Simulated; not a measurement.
# Ti3Si: the cost of one run

Method: DFT PBEsol, scalar-relativistic, plane waves, PAW.

### Step 1. The starting structure

The structure is cubic, space group Fm-3m (No. 225). The conventional cell has a = 6.216 Å, b = 6.216 Å, c = 6.216 Å, α = 90.00°, β = 90.00°, γ = 90.00°. Ti (site symmetry -43m) has 4 Si at 2.69 Å and 4 Ti at 2.69 Å as nearest neighbours. Ti (site symmetry m-3m) is surrounded by 8 Ti at 2.69 Å. Si (site symmetry m-3m) is surrounded by 8 Ti at 2.69 Å.

Structure file:

```
Ti Si
1.0
     0.00000    3.10797    3.10797
     3.10797    0.00000    3.10797
     3.10797    3.10797    0.00000
Ti Si
3 1
Cartesian
  4.6620 4.6620 4.6620
  1.5540 1.5540 1.5540
  0.0000 0.0000 0.0000
  3.1080 3.1080 3.1080
```

It goes back to an entry of the Materials Project, which need not be the stable form.

This cell was relaxed beforehand with the same method: volume 15.01 Å³/atom, gap on the mesh none (metal), site moments up to 0.7 μB.

### Step 2. Zero of energy

The reference gives a free energy of -8044.6944 eV, pressure -0.05 GPa, largest force 0.000 eV/Å and gap on the mesh none (metal). It was computed beforehand with the settings of the runs below.

### Step 3. The scan: moving one atom along a line

Atom 1 (Ti) is moved by x along the Cartesian unit vector (0.000, 0.000, -1.000); the cell and all other atoms stay fixed. Forces below are components along that vector, summed over the moved atoms. In a periodic cell its images move with it.

### Step 4. x = -0.600 Å

Input file input.yaml:

```yaml
crystal:
  lattice:
    - [0.0, 3.107973839, 3.107973839]
    - [3.107973839, 0.0, 3.107973839]
    - [3.107973839, 3.107973839, 0.0]
  atoms:
    - { symbol: Ti, position: [0.846525909, 0.846525909, 0.653474091], spin: 0.19 }
    - { symbol: Ti, position: [0.25, 0.25, 0.25], spin: 0.19 }
    - { symbol: Ti, position: [0.0, 0.0, 0.0], spin: 0.8 }
    - { symbol: Si, position: [0.5, 0.5, 0.5] }
basis:
  ecutwfc: 420
kpoints:
  mp_grid: { grid: [14, 14, 14] }
hamiltonian:
  xc: pbesol
scf:
  occupations: { method: gaussian, width: 0.15 }
output:
  forces: true
  stress: true
  eigenvalues: true
  populations: true
magnetization:
  spin_polarized: true
```

The run is started by

```sh
> dft run input.yaml --threads 1 --pin off --max-ram 2560MiB --backend cpu --events-out ev --progress --plain --runs-dir out
```

**Question.** How long does this run take on 1 thread of Intel Xeon Platinum 8488C (Sapphire Rapids), shared host, and how much memory does it need?

About 2.7 min, with a peak of 1.4 GiB.
